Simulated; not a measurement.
**GeF+ (singlet): trial inputs and their diagnosis at distance Ge1–F2 = 3.135 Å**

3 inputs are run for GeF+ (singlet) as typed; the log has to tell whether the result can be used and what must change.

Method: the settings change from run to run; program: unnamed code, Gaussian basis.

41 further runs of the same task are left out: 18 for a known fault of the program, 20 that didn't finish, 3 set aside as unsound or not needed.

## (1) The system

The geometry derives from a PBE0/def2-TZVP stationary point (not a proven minimum). One bond is set to the value named and the two fragments are kept rigid. No spin-orbit coupling is included. The filled d shell of Ge may be among the frozen orbitals whatever the setting's name suggests; the logs give the count.

2 atoms, charge 1, spin multiplicity 1.

Atoms are counted from 1 here; the program's logs count them from 0.

No contacts short enough for the rule that draws bonds.

Geometry (Å):

```xyz
2
charge 1, multiplicity 1
Ge    0.0000    0.0000    0.0000
F     0.0000    0.0000    3.1350
```

## (2) Attempt 1

in.yaml reads:

```yaml
crystal:
  periodic: [false, false, false]
  atoms:
    - {symbol: Ge, position_ang: [0.000000, 0.000000, 0.000000]}
    - {symbol: F, position_ang: [0.000000, 0.000000, 3.135000]}
basis:
  gaussian: {orbitals: def2-mTZVP, fitting: {mean_field: def2-universal-jkfit}}
total_charge: 1
magnetization: {spin_polarized: false}
correlation: {method: mp2, frozen_orbitals: {Ge: 20}}
```

Run with:

```sh
> dft run in.yaml --threads 1 --pin off --events-out ev --progress --plain --max-ram 2393MiB
```

Log:

```text
Functional definition: HF
  name "HF"
  cite "Fock, Z. Phys. 61, 126 (1930) doi:10.1007/BF01340294"
  parent pbe
  exchange = exact_x
  correlation = 0
Error: "frozen_orbitals" has no count for F
```

Run time: 0.06 s. Hardware: 1 thread of Intel Xeon Platinum 8259CL at 2.50GHz, shared host.

**Diagnosis.** The run was refused. The frozen-orbital counts are incomplete or too large. Fix: leave frozen_orbitals out, or give each element a count that its core has.

## (3) Attempt 2

in.yaml reads:

```yaml
crystal:
  periodic: [false, false, false]
  atoms:
    - {symbol: Ge, position_ang: [0.000000, 0.000000, 0.000000]}
    - {symbol: F, position_ang: [0.000000, 0.000000, 3.135000]}
basis:
  gaussian: {orbitals: def2-TZVPP}
total_charge: 1
magnetization: {spin_polarized: false}
correlation: {method: ccsdtq, electrons: all}
accuracy: high
```

Same command.

Log:

```text
Functional definition: HF
  name "HF"
  cite "Fock, Z. Phys. 61, 126 (1930) doi:10.1007/BF01340294"
  parent pbe
  exchange = exact_x
  correlation = 0
937 factors; integrals over basis functions are off by at most 1.0e-8 eV
mean field evaluation 1: about -59154.6272 eV, gradient 8.4e1 eV
mean field evaluation 2: about -59154.6566 eV, gradient 8.3e1 eV
mean field evaluation 4: about -59156.7868 eV, gradient 7.0e1 eV
mean field evaluation 8: about -59166.4868 eV, gradient 3.3e0 eV
mean field evaluation 16: about -59166.6180 eV, gradient 8.0e-3 eV
mean field evaluation 32: about -59166.6165 eV, gradient 4.3e-1 eV
mean field evaluation 64: about -59166.5346 eV, gradient 3.2e0 eV
mean field evaluation 96: about -59156.7121 eV, gradient 2.8e0 eV
mean field evaluation 128: about -59155.5398 eV, gradient 6.5e-4 eV
mean field evaluation 160: about -59156.6367 eV, gradient 1.1e-3 eV
mean field -59166.61797640 eV, -2174.3331060587 hartree, gradient 2.9e-8 eV, S^2 0.000000; 2 other end points of the search recorded, 0 dependent functions left out; unrestricted orbitals would lower it
mean field evaluation 192: about -59170.1269 eV, gradient 1.2e0 eV
mean field evaluation 224: about -59166.6180 eV, gradient 2.5e-3 eV
mean field evaluation 256: about -59170.0424 eV, gradient 1.1e-1 eV
mean field evaluation 288: about -59170.1529 eV, gradient 6.2e-2 eV
mean field evaluation 320: about -59166.5263 eV, gradient 1.7e0 eV
mean field evaluation 352: about -59170.1515 eV, gradient 7.0e-2 eV
mean field evaluation 384: about -59170.1321 eV, gradient 2.1e0 eV
mean field evaluation 416: about -59169.9748 eV, gradient 3.1e-1 eV
mean field evaluation 448: about -59170.1541 eV, gradient 2.6e-1 eV
mean field evaluation 480: about -59169.9503 eV, gradient 1.4e0 eV
mean field evaluation 512: about -59166.5164 eV, gradient 8.7e0 eV
mean field evaluation 544: about -59166.2018 eV, gradient 2.3e0 eV
unrestricted determinant -59170.15422867 eV, -2174.4630609325 hartree, S^2 1.0135
reference -59166.61797640 eV, -2174.3331060587 hartree; 20, 20 occupied and 59, 59 virtual orbitals, 937 factors
Error: with its amplitudes the run needs 1159.96 GiB of memory by its plan, which may be too low or too high, and 2.33 GiB are given
refused for memory
```

It took 32 s on 1 thread of Intel Xeon Platinum 8259CL at 2.50GHz, shared host.

What is wrong: The run was refused for memory. The method is too large for the memory allowed. Fix: freeze cores, shrink the basis or take a lower level.

## (4) Attempt 3

in.yaml reads:

```yaml
crystal:
  periodic: [false, false, false]
  atoms:
    - {symbol: Ge, position_ang: [0.000000, 0.000000, 0.000000]}
    - {symbol: F, position_ang: [0.000000, 0.000000, 3.135000]}
basis:
  gaussian: {orbitals: cc-pVDZ}
total_charge: 1
correlation: {method: fic_mrcisd_q, electrons: valence, active_space: {window: {electrons: 2, orbitals: 2}, states: [{multiplicity: 1, weights: [1, 1]}], root: 5}}
```

The command is unchanged.

Log:

```text
Error: the active space averages no state 5, counted from zero
```

Wall time 0.03 s (1 thread of Intel Xeon Platinum 8259CL at 2.50GHz, shared host).

**Diagnosis.** The run was refused. The root asked for lies beyond the states averaged. To mend it, average more states or name a lower root.

## (5) How the runs ended

```
attempt                     level          ended                                                  cause    time
      1     MP2 on RHF/def2-mTZVP        refused  the frozen-orbital counts are incomplete or too large  0.06 s
      2  CCSDTQ on RHF/def2-TZVPP  out of memory         the method is too large for the memory allowed    32 s
      3     MRCISD+Q(2,2)/cc-pVDZ        refused     the root asked for lies beyond the states averaged  0.03 s
```

2 refused, 1 out of memory.
